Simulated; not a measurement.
# C₃H₁₂AlP: one molecule under many settings

How do the results and run time of C₃H₁₂AlP respond when the settings are drawn wide?

Computed with an electronic-structure code, Gaussian basis. Level: the settings change from run to run.

## Step 1: The relaxed structure

An earlier PBE0-D4 in a triple-zeta def2 set relaxation fixed the geometry.

SMILES `C[P+](C)(C)[AlH3-]`, 17 atoms, charge 0, spin multiplicity 1.

Atoms are counted from 1 here; the program's logs count them from 0.

Bond lengths: C1–P2 1.816 Å, C1–H6 1.091 Å, C1–H7 1.092 Å, C1–H8 1.091 Å, P2–C3 1.816 Å, P2–C4 1.816 Å, P2–Al5 2.446 Å, C3–H9 1.091 Å, C3–H10 1.091 Å, C3–H11 1.092 Å, C4–H12 1.091 Å, C4–H13 1.092 Å, C4–H14 1.091 Å, Al5–H15 1.606 Å, Al5–H16 1.606 Å, Al5–H17 1.606 Å. Angles: P2–C1–H6 109.1°, P2–C1–H7 111.7°, P2–C1–H8 109.1°, H6–C1–H7 109.4°, H6–C1–H8 108.1°, H7–C1–H8 109.4°, C1–P2–C3 104.4°, C1–P2–C4 104.4°, C1–P2–Al5 114.2°, C3–P2–C4 104.4°, C3–P2–Al5 114.2°, C4–P2–Al5 114.2°, P2–C3–H9 109.1°, P2–C3–H10 109.1°, P2–C3–H11 111.7°, H9–C3–H10 108.1°, H9–C3–H11 109.4°, H10–C3–H11 109.4° and more.

## Step 2: wB97M-V/def2-TZVPP

Set apart from the defaults: atoms shaken by 0.03 Å, density fitting with def2-universal-jkfit, a grid of angular degree 11, the search for lower states set to full.

in.yaml

```yaml
crystal:
  periodic: [false, false, false]
  atoms:
    - {symbol: C, position_ang: [-0.609135, 0.527690, -1.641449]}
    - {symbol: P, position_ang: [0.005904, -0.019027, 0.034033]}
    - {symbol: C, position_ang: [1.782393, 0.434165, -0.001479]}
    - {symbol: C, position_ang: [0.018093, -1.819530, -0.116551]}
    - {symbol: Al, position_ang: [-1.159164, 0.926943, 1.873045]}
    - {symbol: H, position_ang: [-0.536321, 1.590613, -1.670001]}
    - {symbol: H, position_ang: [-0.044656, 0.097785, -2.460441]}
    - {symbol: H, position_ang: [-1.618170, 0.212649, -1.705190]}
    - {symbol: H, position_ang: [2.209057, 0.074631, 0.849693]}
    - {symbol: H, position_ang: [1.841786, 1.536623, -0.089679]}
    - {symbol: H, position_ang: [2.285654, -0.022270, -0.889344]}
    - {symbol: H, position_ang: [-1.067773, -2.156177, -0.165332]}
    - {symbol: H, position_ang: [0.552646, -2.203827, -0.955062]}
    - {symbol: H, position_ang: [0.417770, -2.163585, 0.832274]}
    - {symbol: H, position_ang: [-0.951865, 2.480875, 1.543105]}
    - {symbol: H, position_ang: [-2.672698, 0.284605, 1.550912]}
    - {symbol: H, position_ang: [-0.386592, 0.283814, 3.043810]}
basis:
  gaussian: {orbitals: def2-TZVPP, fitting: {mean_field: def2-universal-jkfit}, final_grid: {core_spheres: 5, valence_spheres: 4, degree: 11}}
hamiltonian: {xc: {name: wB97M-V}}
scf: {lower_state_search: full}
```

The run is started by

```sh
$ dft run in.yaml --threads 4 --pin off --events-out ev --progress --plain --max-ram 11315MiB
```

Log:

```text
Functional definition: wB97M-V
  name "wB97M-V"
  cite "Mardirossian & Head-Gordon, J. Chem. Phys. 144, 214110 (2016) doi:10.1063/1.4952647"
  cite "Becke, J. Chem. Phys. 107, 8554 (1997) doi:10.1063/1.475007"
  cite "Vydrov & Van Voorhis, J. Chem. Phys. 133, 244103 (2010) doi:10.1063/1.3521275"
  # Of w^i u^j: cxij and so on, Table III.
  parameter omega = 0.3/bohr
  parameter cx = 0.15
  parameter cx01 = 1.007
  parameter cx10 = 0.259
  parameter css00 = 0.443
  parameter css04 = -1.437
  parameter css10 = -4.535
  parameter css20 = -3.390
  parameter css43 = 4.278
  parameter cos00 = 1.000
  parameter cos10 = 1.358
  parameter cos20 = 2.924
  parameter cos21 = -8.812
  parameter cos60 = -1.390
  parameter cos61 = 9.142
  parameter b = 6.0
  parameter c = 0.01
  gx(w, u) = 1 - cx + cx01*u + cx10*w
  gss(w, u) = css00 + css04*u^4 + css10*w + css20*w^2 + css43*w^4*u^3
  gos(w, u) = cos00 + cos10*w + (cos20 + cos21*u)*w^2 + (cos60 + cos61*u)*w^6
  exchange = spin_sum(e_x_unif_sr(omega)*gx(b97_w, b97_u_x)) + cx*exact_x_sr(omega) + exact_x_lr(omega)
  correlation = spin_sum(e_c_pw_mod_same_spin*gss(b97_w, b97_u_same))
      + integral(e_c_pw_mod_opposite_spin*gos(b97_w_opposite, b97_u_opposite)) + vv10(b, c)
697 factors; integrals over basis functions are off by at most 1.2e0 eV
697 factors; integrals over basis functions are off by at most 2.3e-6 eV
mean field evaluation 1: about -19185.1257 eV, gradient 5.2e1 eV
mean field evaluation 2: about -19185.1355 eV, gradient 5.2e1 eV
mean field evaluation 4: about -19190.8947 eV, gradient 2.8e0 eV
mean field evaluation 8: about -19190.9185 eV, gradient 4.3e-2 eV
mean field evaluation 16: about -19190.9185 eV, gradient 3.0e-5 eV
mean field -19190.91852741 eV, -705.2532478105 hartree, gradient 3.0e-5 eV, S^2 0.000000; 0 other end points of the search recorded, 0 dependent functions left out
reference -19190.91858896 eV, -705.2532500726 hartree; 29, 29 occupied and 316, 316 virtual orbitals, 697 factors
Total energy: -19190.91858896 eV, -705.2532500726 hartree
```

Wall time 10 s (4 threads of Arm Neoverse V1, shared host); peak memory 1.2 GiB.

## Step 3: r2SCAN50/ANO-RCC-VTZP

Set apart from the defaults: atoms shaken by 0.08 Å, D4 dispersion.

in.yaml

```yaml
crystal:
  periodic: [false, false, false]
  atoms:
    - {symbol: C, position_ang: [-0.539923, 0.520960, -1.566106]}
    - {symbol: P, position_ang: [0.074594, -0.165841, 0.020100]}
    - {symbol: C, position_ang: [1.791403, 0.319025, -0.151922]}
    - {symbol: C, position_ang: [-0.063681, -1.751093, -0.103811]}
    - {symbol: Al, position_ang: [-1.184918, 0.973898, 1.783141]}
    - {symbol: H, position_ang: [-0.607660, 1.591817, -1.628426]}
    - {symbol: H, position_ang: [-0.018698, 0.163202, -2.395054]}
    - {symbol: H, position_ang: [-1.672922, 0.271387, -1.870395]}
    - {symbol: H, position_ang: [2.100691, 0.100479, 0.798499]}
    - {symbol: H, position_ang: [1.910211, 1.509153, -0.078964]}
    - {symbol: H, position_ang: [2.215227, 0.085780, -0.779153]}
    - {symbol: H, position_ang: [-1.151596, -2.118947, -0.186430]}
    - {symbol: H, position_ang: [0.632823, -2.206609, -0.777172]}
    - {symbol: H, position_ang: [0.445802, -2.275454, 0.912994]}
    - {symbol: H, position_ang: [-1.055128, 2.610953, 1.508134]}
    - {symbol: H, position_ang: [-2.674616, 0.296712, 1.630755]}
    - {symbol: H, position_ang: [-0.457641, 0.416945, 3.035542]}
basis:
  gaussian: {orbitals: ANO-RCC-VTZP}
hamiltonian: {xc: {name: r2SCAN50}, dispersion: d4}
output: {forces: true}
```

Launched as before.

Log:

```text
Functional definition: r2SCAN50
  name "r2SCAN50"
  cite "Bursch, Neugebauer, Ehlert & Grimme, J. Chem. Phys. 156, 134105 (2022) doi:10.1063/5.0086040"
  cite "Furness, Kaplan, Ning, Perdew & Sun, J. Phys. Chem. Lett. 11, 8208 (2020) doi:10.1021/acs.jpclett.0c02405"
  cite "Furness, Kaplan, Ning, Perdew & Sun, J. Phys. Chem. Lett. 11, 9248 (2020) doi:10.1021/acs.jpclett.0c03077"
  parent r2scan
  parameter a = 0.5
  parameter k0 = 0.174
  parameter k1 = 0.065
  parameter a1 = 4.9479
  exchange = (1 - a)*r2scan_x(k0 = k0, k1 = k1, a1 = a1) + a*exact_x
  correlation = r2scan_c
2289 factors; their error is unknown
mean field evaluation 1: about -19213.4311 eV, gradient 5.9e1 eV
mean field evaluation 2: about -19216.2819 eV, gradient 4.5e1 eV
mean field evaluation 4: about -19221.1976 eV, gradient 1.4e0 eV
mean field evaluation 8: about -19221.3450 eV, gradient 3.0e-1 eV
mean field evaluation 16: about -19221.3451 eV, gradient 2.1e-5 eV
mean field -19221.34506555 eV, -706.3714024633 hartree, gradient 2.1e-5 eV, S^2 0.000000; 0 other end points of the search recorded, 0 dependent functions left out
the calculation of the forces begins
reference -19221.34508109 eV, -706.3714030344 hartree; 29, 29 occupied and 297, 297 virtual orbitals, 2289 factors
Total energy: -19221.48735799 eV, -706.3766316142 hartree
Relativity: scalar
Atom 0 at    -0.539923     0.520960    -1.566106 Å, force    -4.281359    -0.474445    -0.275356 eV/Å
Atom 1 at     0.074594    -0.165841     0.020100 Å, force    -0.734481     8.708815    -1.095277 eV/Å
Atom 2 at     1.791403     0.319025    -0.151922 Å, force   -13.791454    11.357671    19.350588 eV/Å
Atom 3 at    -0.063681    -1.751093    -0.103811 Å, force    -0.006444    -9.214983     2.873589 eV/Å
Atom 4 at    -1.184918     0.973898     1.783141 Å, force    -0.753130     0.541278    -0.055240 eV/Å
Atom 5 at    -0.607660     1.591817    -1.628426 Å, force     0.621685     0.314849     0.496742 eV/Å
Atom 6 at    -0.018698     0.163202    -2.395054 Å, force     1.177761    -0.522671    -1.124036 eV/Å
Atom 7 at    -1.672922     0.271387    -1.870395 Å, force     2.535284     0.076697     1.286744 eV/Å
Atom 8 at     2.100691     0.100479     0.798499 Å, force     1.862518    -1.077563     1.907418 eV/Å
Atom 9 at     1.910211     1.509153    -0.078964 Å, force    -0.907419    -2.729768    -0.427561 eV/Å
Atom 10 at     2.215227     0.085780    -0.779153 Å, force    13.436452    -8.158626   -19.734378 eV/Å
Atom 11 at    -1.151596    -2.118947    -0.186430 Å, force     2.139726     0.565926     0.079265 eV/Å
Atom 12 at     0.632823    -2.206609    -0.777172 Å, force    -0.354287    -0.201220    -1.071583 eV/Å
Atom 13 at     0.445802    -2.275454     0.912994 Å, force    -1.934194     1.634307    -2.396814 eV/Å
Atom 14 at    -1.055128     2.610953     1.508134 Å, force     0.040019    -0.887897    -0.079167 eV/Å
Atom 15 at    -2.674616     0.296712     1.630755 Å, force     0.526764     0.223824    -0.221690 eV/Å
Atom 16 at    -0.457641     0.416945     3.035542 Å, force     0.422558    -0.156195     0.486754 eV/Å
Dipole moment:     0.776627    -0.700092    -1.005608 e Å
```

It took 30 s on 4 threads of Arm Neoverse V1, shared host; peak memory 1.3 GiB.

Largest force 26.337 eV/Å, dipole 6.97 D.

## Step 4: HSE06/cc-pVDZ

Options: multiplicity 3, a point charge of 2.00 e beside it, the search for lower states set to full.

in.yaml

```yaml
crystal:
  periodic: [false, false, false]
  atoms:
    - {symbol: C, position_ang: [-0.605647, 0.518616, -1.642708]}
    - {symbol: P, position_ang: [0.011185, -0.008740, -0.018068]}
    - {symbol: C, position_ang: [1.775026, 0.422277, -0.044217]}
    - {symbol: C, position_ang: [-0.010535, -1.823023, -0.095128]}
    - {symbol: Al, position_ang: [-1.220120, 0.928694, 1.875574]}
    - {symbol: H, position_ang: [-0.551993, 1.606527, -1.708173]}
    - {symbol: H, position_ang: [-0.026874, 0.076352, -2.456654]}
    - {symbol: H, position_ang: [-1.651946, 0.224294, -1.739393]}
    - {symbol: H, position_ang: [2.242464, 0.066236, 0.875286]}
    - {symbol: H, position_ang: [1.876066, 1.508299, -0.077383]}
    - {symbol: H, position_ang: [2.284597, -0.016751, -0.904847]}
    - {symbol: H, position_ang: [-1.044796, -2.164432, -0.161890]}
    - {symbol: H, position_ang: [0.551874, -2.196855, -0.953614]}
    - {symbol: H, position_ang: [0.420207, -2.223885, 0.823837]}
    - {symbol: H, position_ang: [-0.972500, 2.491222, 1.596855]}
    - {symbol: H, position_ang: [-2.679495, 0.339881, 1.552805]}
    - {symbol: H, position_ang: [-0.397501, 0.251277, 3.077708]}
basis:
  gaussian: {orbitals: cc-pVDZ, point_charges: [{charge: 2.00, position_ang: [6.181, 0.570, 0.347]}]}
magnetization: {spin_polarized: true, initial_magnetization: 2}
hamiltonian: {xc: {name: HSE06}}
scf: {lower_state_search: full}
output: {forces: true}
```

The command is unchanged.

Log:

```text
Functional definition: HSE06
  name "HSE06"
  cite "Heyd, Scuseria & Ernzerhof, J. Chem. Phys. 118, 8207 (2003) doi:10.1063/1.1564060"
  cite "Krukau, Vydrov, Izmaylov & Scuseria, J. Chem. Phys. 125, 224106 (2006) doi:10.1063/1.2404663"
  cite "Heyd & Scuseria, J. Chem. Phys. 120, 7274 (2004) doi:10.1063/1.1668634"
  cite "Ernzerhof & Perdew, J. Chem. Phys. 109, 3313 (1998) doi:10.1063/1.476928"
  cite "Perdew, Burke & Ernzerhof, Phys. Rev. Lett. 77, 3865 (1996) doi:10.1103/PhysRevLett.77.3865"
  parent pbe
  parameter a = 0.25
  parameter omega = 0.11/bohr
  # The whole range is PBE's own exchange, as in plane waves. The composition of these papers is wPBEh.
  exchange = pbe_x - a*pbe_x_sr(omega) + a*exact_x_sr(omega)
  correlation = pbe_c
1283 factors; integrals over basis functions are off by at most 9.5e-4 eV
127 factors; integrals over basis functions are off by at most 5.9e-7 eV
mean field evaluation 1: about -19162.4186 eV, gradient 4.8e1 eV
mean field evaluation 2: about -19162.8042 eV, gradient 4.8e1 eV
mean field evaluation 4: about -19171.6952 eV, gradient 1.9e1 eV
mean field evaluation 8: about -19175.1113 eV, gradient 1.5e0 eV
mean field evaluation 16: about -19175.1743 eV, gradient 7.1e-1 eV
mean field evaluation 32: about -19175.3500 eV, gradient 3.1e-5 eV
mean field evaluation 64: about -19175.2747 eV, gradient 3.3e-1 eV
mean field evaluation 96: about -19175.3206 eV, gradient 1.8e-1 eV
mean field evaluation 128: about -19164.0305 eV, gradient 4.6e1 eV
mean field evaluation 160: about -19170.4182 eV, gradient 5.4e0 eV
mean field evaluation 192: about -19174.8417 eV, gradient 2.0e0 eV
mean field evaluation 224: about -19175.3500 eV, gradient 3.7e-3 eV
mean field evaluation 256: about -18809.1127 eV, gradient 1.7e2 eV
mean field evaluation 288: about -19175.3500 eV, gradient 2.7e-4 eV
mean field evaluation 320: about -19175.3498 eV, gradient 4.6e-2 eV
mean field -19175.34995215 eV, -704.6811132226 hartree, gradient 3.2e-7 eV, S^2 2.007950; 17 other end points of the search recorded, 0 dependent functions left out
the calculation of the forces begins
reference -19175.35000629 eV, -704.6811152122 hartree; 30, 28 occupied and 108, 110 virtual orbitals, 1283 factors
Total energy: -19175.35000629 eV, -704.6811152122 hartree
Atom 0 at    -0.605647     0.518616    -1.642708 Å, force    -0.377457     0.762622     0.235238 eV/Å
Atom 1 at     0.011185    -0.008740    -0.018068 Å, force    -1.762061    -0.715179    -0.758757 eV/Å
Atom 2 at     1.775026     0.422277    -0.044217 Å, force     1.260730     0.758879     0.616451 eV/Å
Atom 3 at    -0.010535    -1.823023    -0.095128 Å, force    -0.035924    -0.283551     0.832386 eV/Å
Atom 4 at    -1.220120     0.928694     1.875574 Å, force     0.255688     0.712411     0.994189 eV/Å
Atom 5 at    -0.551993     1.606527    -1.708173 Å, force    -0.001964     0.308379    -0.175513 eV/Å
Atom 6 at    -0.026874     0.076352    -2.456654 Å, force     0.321398    -0.166819    -0.091675 eV/Å
Atom 7 at    -1.651946     0.224294    -1.739393 Å, force    -0.231529    -0.129509    -0.060299 eV/Å
Atom 8 at     2.242464     0.066236     0.875286 Å, force     0.284040    -0.206032     0.484216 eV/Å
Atom 9 at     1.876066     1.508299    -0.077383 Å, force    -0.044432     0.413335    -0.024004 eV/Å
Atom 10 at     2.284597    -0.016751    -0.904847 Å, force     1.156474    -0.629516    -1.287356 eV/Å
Atom 11 at    -1.044796    -2.164432    -0.161890 Å, force    -0.234632    -0.065276    -0.086984 eV/Å
Atom 12 at     0.551874    -2.196855    -0.953614 Å, force     0.243162     0.060472    -0.268606 eV/Å
Atom 13 at     0.420207    -2.223885     0.823837 Å, force     0.121304    -0.263970     0.209891 eV/Å
Atom 14 at    -0.972500     2.491222     1.596855 Å, force     0.049233    -0.025905    -0.173494 eV/Å
Atom 15 at    -2.679495     0.339881     1.552805 Å, force    -0.605803    -0.381240    -0.326451 eV/Å
Atom 16 at    -0.397501     0.251277     3.077708 Å, force     0.052262    -0.134334    -0.090035 eV/Å
Dipole moment:    -1.043456    -0.441775    -0.559674 e Å
```

Run time: 58 s. Hardware: 4 threads of Arm Neoverse V1, shared host.

Largest force 2.047 eV/Å, dipole 6.07 D, ⟨S²⟩ 2.008.

## Step 5: BHLYP/6-31G*

Set apart from the defaults: multiplicity 3, coordinates scaled by 0.92, a grid of angular degree 23.

in.yaml

```yaml
crystal:
  periodic: [false, false, false]
  atoms:
    - {symbol: C, position_ang: [-0.557195, 0.477126, -1.511291]}
    - {symbol: P, position_ang: [0.010290, -0.008041, -0.016623]}
    - {symbol: C, position_ang: [1.633024, 0.388495, -0.040680]}
    - {symbol: C, position_ang: [-0.009692, -1.677181, -0.087518]}
    - {symbol: Al, position_ang: [-1.122511, 0.854398, 1.725528]}
    - {symbol: H, position_ang: [-0.507834, 1.478005, -1.571519]}
    - {symbol: H, position_ang: [-0.024725, 0.070244, -2.260121]}
    - {symbol: H, position_ang: [-1.519790, 0.206350, -1.600241]}
    - {symbol: H, position_ang: [2.063067, 0.060937, 0.805263]}
    - {symbol: H, position_ang: [1.725980, 1.387635, -0.071192]}
    - {symbol: H, position_ang: [2.101829, -0.015411, -0.832459]}
    - {symbol: H, position_ang: [-0.961212, -1.991277, -0.148939]}
    - {symbol: H, position_ang: [0.507724, -2.021107, -0.877325]}
    - {symbol: H, position_ang: [0.386591, -2.045974, 0.757930]}
    - {symbol: H, position_ang: [-0.894700, 2.291924, 1.469106]}
    - {symbol: H, position_ang: [-2.465136, 0.312690, 1.428580]}
    - {symbol: H, position_ang: [-0.365701, 0.231175, 2.831491]}
basis:
  gaussian: {orbitals: "6-31G*", final_grid: {core_spheres: 8, valence_spheres: 7, degree: 23}}
magnetization: {spin_polarized: true, initial_magnetization: 2}
hamiltonian: {xc: {name: BHLYP}}
output: {forces: true}
```

Launched as before.

Log:

```text
Functional definition: BHLYP
  name "BHLYP"
  cite "Becke, J. Chem. Phys. 98, 1372 (1993) doi:10.1063/1.464304"
  cite "Becke, Phys. Rev. A 38, 3098 (1988) doi:10.1103/PhysRevA.38.3098"
  cite "Lee, Yang & Parr, Phys. Rev. B 37, 785 (1988) doi:10.1103/PhysRevB.37.785"
  parameter a = 0.5
  exchange = (1 - a)*b88_x + a*exact_x
  correlation = lyp_c
1143 factors; integrals over basis functions are off by at most 1.1e-3 eV
mean field evaluation 1: about -19173.4276 eV, gradient 3.7e1 eV
mean field evaluation 2: about -19176.4353 eV, gradient 2.5e1 eV
mean field evaluation 4: about -19179.3011 eV, gradient 8.3e-1 eV
mean field evaluation 8: about -19179.3784 eV, gradient 4.1e-2 eV
mean field evaluation 16: about -19179.3785 eV, gradient 2.8e-3 eV
mean field evaluation 32: about -19179.3788 eV, gradient 9.4e-4 eV
mean field evaluation 64: about -19179.3787 eV, gradient 6.8e-2 eV
mean field evaluation 96: about -19179.3789 eV, gradient 5.0e-8 eV
mean field evaluation 128: about -19179.3788 eV, gradient 3.5e-6 eV
mean field evaluation 160: about -19179.2554 eV, gradient 4.5e-1 eV
mean field -19179.37887289 eV, -704.8291733289 hartree, gradient 8.8e-9 eV, S^2 2.005833; 12 other end points of the search recorded, 0 dependent functions left out
the calculation of the forces begins
reference -19179.37903459 eV, -704.8291792710 hartree; 30, 28 occupied and 77, 79 virtual orbitals, 1143 factors
Total energy: -19179.37903459 eV, -704.8291792710 hartree
Atom 0 at    -0.557195     0.477126    -1.511291 Å, force    -0.390513     0.905892    -1.453579 eV/Å
Atom 1 at     0.010290    -0.008041    -0.016623 Å, force    -2.110542     0.437545     3.248754 eV/Å
Atom 2 at     1.633024     0.388495    -0.040680 Å, force     1.482655     0.859506    -0.121325 eV/Å
Atom 3 at    -0.009692    -1.677181    -0.087518 Å, force    -0.798067    -0.719732     1.109452 eV/Å
Atom 4 at    -1.122511     0.854398     1.725528 Å, force    -0.711730     0.265674     1.078513 eV/Å
Atom 5 at    -0.507834     1.478005    -1.571519 Å, force     0.111766     3.747534    -0.482097 eV/Å
Atom 6 at    -0.024725     0.070244    -2.260121 Å, force     2.226691    -1.471696    -3.251329 eV/Å
Atom 7 at    -1.519790     0.206350    -1.600241 Å, force    -3.373433    -1.010818    -0.402291 eV/Å
Atom 8 at     2.063067     0.060937     0.805263 Å, force     1.594550    -1.214925     2.924912 eV/Å
Atom 9 at     1.725980     1.387635    -0.071192 Å, force     0.629300     3.734924    -0.149236 eV/Å
Atom 10 at     2.101829    -0.015411    -0.832459 Å, force     2.049466    -1.454391    -3.336621 eV/Å
Atom 11 at    -0.961212    -1.991277    -0.148939 Å, force    -3.399095    -1.499231    -0.385690 eV/Å
Atom 12 at     0.507724    -2.021107    -0.877325 Å, force     1.932027    -1.043746    -2.950820 eV/Å
Atom 13 at     0.386591    -2.045974     0.757930 Å, force     1.545947    -1.688449     2.937788 eV/Å
Atom 14 at    -0.894700     2.291924     1.469106 Å, force     0.524227     1.960886    -0.652611 eV/Å
Atom 15 at    -2.465136     0.312690     1.428580 Å, force    -2.178186    -0.853693    -0.092325 eV/Å
Atom 16 at    -0.365701     0.231175     2.831491 Å, force     0.864937    -0.955280     1.978504 eV/Å
Dipole moment:     0.491550    -0.392450    -0.752892 e Å
```

Run time: 41 s. Hardware: 4 threads of Arm Neoverse V1, shared host.

Largest force 4.207 eV/Å, dipole 4.71 D, ⟨S²⟩ 2.006.

[end of part 1 of 2]
